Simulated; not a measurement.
# SnO₂ with one O vacancy: a line through a two-coordinate scan

How does the energy of SnO₂ with one O vacancy (11 atoms in the cell, cell charge +2) vary with shift of O9 across the path, along a normal, at path of O9 from its site (0) to the vacancy (1), 2.724 Å = 0.333?

Method: DFT PBE+D3(BJ), scalar-relativistic, plane waves, PAW.

2 further runs of the same task are left out: 2 set aside as unsound or not needed.

## 1. The starting structure

The structure is trigonal, space group R-3m (No. 166). The conventional cell has a = 3.238 Å, b = 3.238 Å, c = 12.879 Å, α = 90.00°, β = 90.00°, γ = 120.00°. Sn (site symmetry -3m) is surrounded by 6 O at 2.12 Å. O (site symmetry 3m) has 3 Sn at 2.12 Å as nearest neighbours.

As a file:

```
Sn O
1.0
     3.23755    1.86920    4.29289
    -3.23755    1.86920    4.29289
     0.00000   -3.73840    4.29289
Sn O
4 8
Cartesian
  0.0000 0.0000 11.1373
  0.0000 -1.8692 6.8444
  -1.6188 0.9346 6.8444
  1.6188 0.9346 6.8444
  -1.6188 -0.9346 5.8534
  1.6188 -0.9346 5.8534
  0.0000 1.8692 5.8534
  0.0000 0.0000 7.8354
  0.0000 0.0000 1.5605
  0.0000 -1.8692 3.5425
  -1.6188 0.9346 3.5425
  1.6188 0.9346 3.5425
```

It goes back to an entry of the Materials Project, which need not be the stable form.

This cell was relaxed beforehand with the same method: volume 12.99 Å³/atom, gap on the mesh 1.57 eV.

## 2. The scan

Atoms count from 1 in the order of the input.

An atom moved over a plane that holds its own site and a neighbouring vacancy.

The axes are (1) path of O9 from its site (0) to the vacancy (1), 2.724 Å: 9 values from −0.167 to 1.167; (2) shift of O9 across the path, along a normal: 7 values from −0.9 Å.

Nothing else is relaxed (all other atoms held at the sites of the perfect crystal). Points are written as (first, second).

## 3. Grid point (0.333, −0.9 Å)

Input file input.yaml:

```yaml
crystal:
  lattice:
    - [3.2375465924, 1.8691983966, 4.2928880043]
    - [-3.2375465924, 1.8691983966, 4.2928880043]
    - [0.0, -3.7383967932, 4.2928880043]
  atoms:
    - { symbol: Sn, position: [0.864786101, 0.864786101, 0.864786101] }
    - { symbol: Sn, position: [0.3647882246, 0.3647882246, 0.8647861258] }
    - { symbol: Sn, position: [0.3647882246, 0.8647861258, 0.3647882246] }
    - { symbol: Sn, position: [0.8647861258, 0.3647882246, 0.3647882246] }
    - { symbol: O, position: [0.6211712003, 0.1211725069, 0.6211712003] }
    - { symbol: O, position: [0.6211712003, 0.6211712003, 0.1211725069] }
    - { symbol: O, position: [0.6084038764, 0.6084038764, 0.6084038764] }
    - { symbol: O, position: [0.1211729409, 0.1211729409, 0.1211729409] }
    - { symbol: O, position: [0.0063289098, 0.0148221842, 0.5063320935] }
    - { symbol: O, position: [0.1084008301, 0.6084039388, 0.1084008301] }
    - { symbol: O, position: [0.6084039388, 0.1084008301, 0.1084008301] }
total_charge: 2
basis:
  ecutwfc: 420
kpoints:
  mp_grid: { grid: [6, 6, 6] }
hamiltonian:
  xc: pbe
  dispersion: d3bj
scf:
  occupations: { method: gaussian, width: 0.05 }
output:
  forces: true
  stress: true
  eigenvalues: true
```

Launch:

```console
dft run input.yaml --threads 4 --pin off --max-ram 8192MiB --backend cpu --events-out ev --progress --plain --runs-dir out
```

Output, cut to the lines that bear on the results:

```text
Warning: the atoms were moved onto the symmetric positions of the space group found under crystal.symmetry.tolerance 1.0e-5 (fractional; no operation is sought that the atoms, as they stand in a round, miss by more than twice it, and no atom is moved by as much as it), and the run uses [...]
Warning: RAYON_NUM_THREADS=4 ignored (pool sized by the plan → 4); use --threads N
[...]
Pseudopotentials: kind: paw
Pseudopotential: Sn, paw, valence charge 14, recommended cutoff 420 eV (normal), Sn.paw
Pseudopotential: O, paw, valence charge 6, recommended cutoff 420 eV (normal), O.paw
Functional definition: PBE
[...]
Crystal: 11 atoms, lattice volume = 155.873 Å³
Basis set: ecut = 420 eV, 3045 PW (Γ), exchange–correlation on 80×80×80 points (8 copies of the dense FFT grid, shifted against one another)
[...]
SCF converged after 16 iterations
Free energy (F): -28081.236418 eV
[...]
E sigma→0 (E₀):  -28081.236155 eV
Entropy (-TS):   -0.000526 eV (-0.048 meV/atom)
Fermi energy:    8.003702 eV
[...]
--- Forces (eV/Å), atoms counted from 1 ---
  atom   1  Sn    -2.25069663    -5.39701793     0.72657950
  atom   2  Sn     2.58938027    -1.49497939     0.78534358
  atom   3  Sn     3.54860631     4.64766942     0.72657950
  atom   4  Sn    -5.14576976     2.97091155    -1.71235393
  atom   5  O     -4.20938854    -1.75271421    -1.37662472
  atom   6  O      0.10455845    -0.06036685    -0.12431531
  atom   7  O     -0.84201783    -0.45419628    -0.03668027
  atom   8  O     -0.58679924     4.52179452    -1.37662472
[...]
--- Stress (GPa, compression-positive) ---
       22.748429       0.718185       0.668238
        0.718185      23.577718      -0.385808
        0.668241      -0.385809       0.726183
  P = ⅓ Tr σ = 15.6841 GPa (156.841 kbar)
--- Band table (eV; the first three rows and the last of 68) ---
[...]
```

Run time: 29 s. Hardware: 4 threads of Arm Neoverse V1, shared host; peak memory 0.74 GiB.

## 4. A run with other settings

input.yaml, as its differences from that of step 3:

```diff
@@ -17,3 +17,3 @@
     - { symbol: O, position: [0.6084039388, 0.1084008301, 0.1084008301] }
-total_charge: 2
+total_charge: 3
 basis:
@@ -29,3 +29,3 @@
   forces: true
+  eigenvalues: true
   stress: true
-  eigenvalues: true
```

Launch:

```console
dft run input.yaml --threads 4 --pin off --max-ram 8192MiB --backend cpu --events-out ev --progress --plain --runs-dir out
```

Output, cut to the lines that bear on the results:

```text
Warning: the atoms were moved onto the symmetric positions of the space group found under crystal.symmetry.tolerance 1.0e-5 (fractional; no operation is sought that the atoms, as they stand in a round, miss by more than twice it, and no atom is moved by as much as it), and the run uses [...]
Warning: RAYON_NUM_THREADS=4 ignored (pool sized by the plan → 4); use --threads N
[...]
Pseudopotentials: kind: paw
Pseudopotential: Sn, paw, valence charge 14, recommended cutoff 420 eV (normal), Sn.paw
Pseudopotential: O, paw, valence charge 6, recommended cutoff 420 eV (normal), O.paw
[...]
  atom   2  Sn     1.99551462    -1.15211090     1.34654441
  atom   3  Sn     3.97396901     4.17265262     0.75656133
  atom   4  Sn    -5.43152562     3.13589278    -1.17079721
  atom   5  O     -3.40084674    -1.78444581    -1.41772588
  atom   6  O      0.01498429    -0.00865118    -0.20886313
  atom   7  O     -0.99763804    -0.57271414    -0.24948181
  atom   8  O     -0.15504797     3.83744258    -1.41772588
[...]
--- Stress (GPa, compression-positive) ---
       25.067855       0.416899      -0.085365
        0.416899      25.549248       0.049286
       -0.085367       0.049286       0.552519
  P = ⅓ Tr σ = 17.0565 GPa (170.565 kbar)
--- Band table (eV; the first three rows and the last of 68) ---
[...]
```

Wall time 32 s (4 threads of Arm Neoverse V1, shared host); peak memory 0.75 GiB.

## 5. A look at that input

This run ends as converged, with warnings (structure snapped to symmetry). Its log warns: «the atoms were moved onto the symmetric positions of the space group found under crystal.symmetry.tolerance 1.0e-5 (fractional; no operation is sought that the atoms ...»

The suspect setting: total_charge is 3. With this charge the calculation describes a differently charged system.

The way back: set total_charge to 2.

| run | ending | energy change | pressure (GPa) | gap (eV) | force (eV/Å) | cycles | time |
| --- | --- | --- | --- | --- | --- | --- | --- |
| step 3 | converged | - | 15.7 | 0.00 | 8.31 | 16 | 29 s |
| altered | converged | not comparable | 17.1 | 0.00 | 6.81 | 15 | 32 s |

A change of charge puts the total energy on another scale; the pressure goes from 15.7 to 17.1 GPa and the largest force goes from 8.31 to 6.81 eV/Å. A charged periodic cell is neutralised by a uniform background, so its energy and pressure also depend on the cell's size.

(Continued in part 2 of 3.)
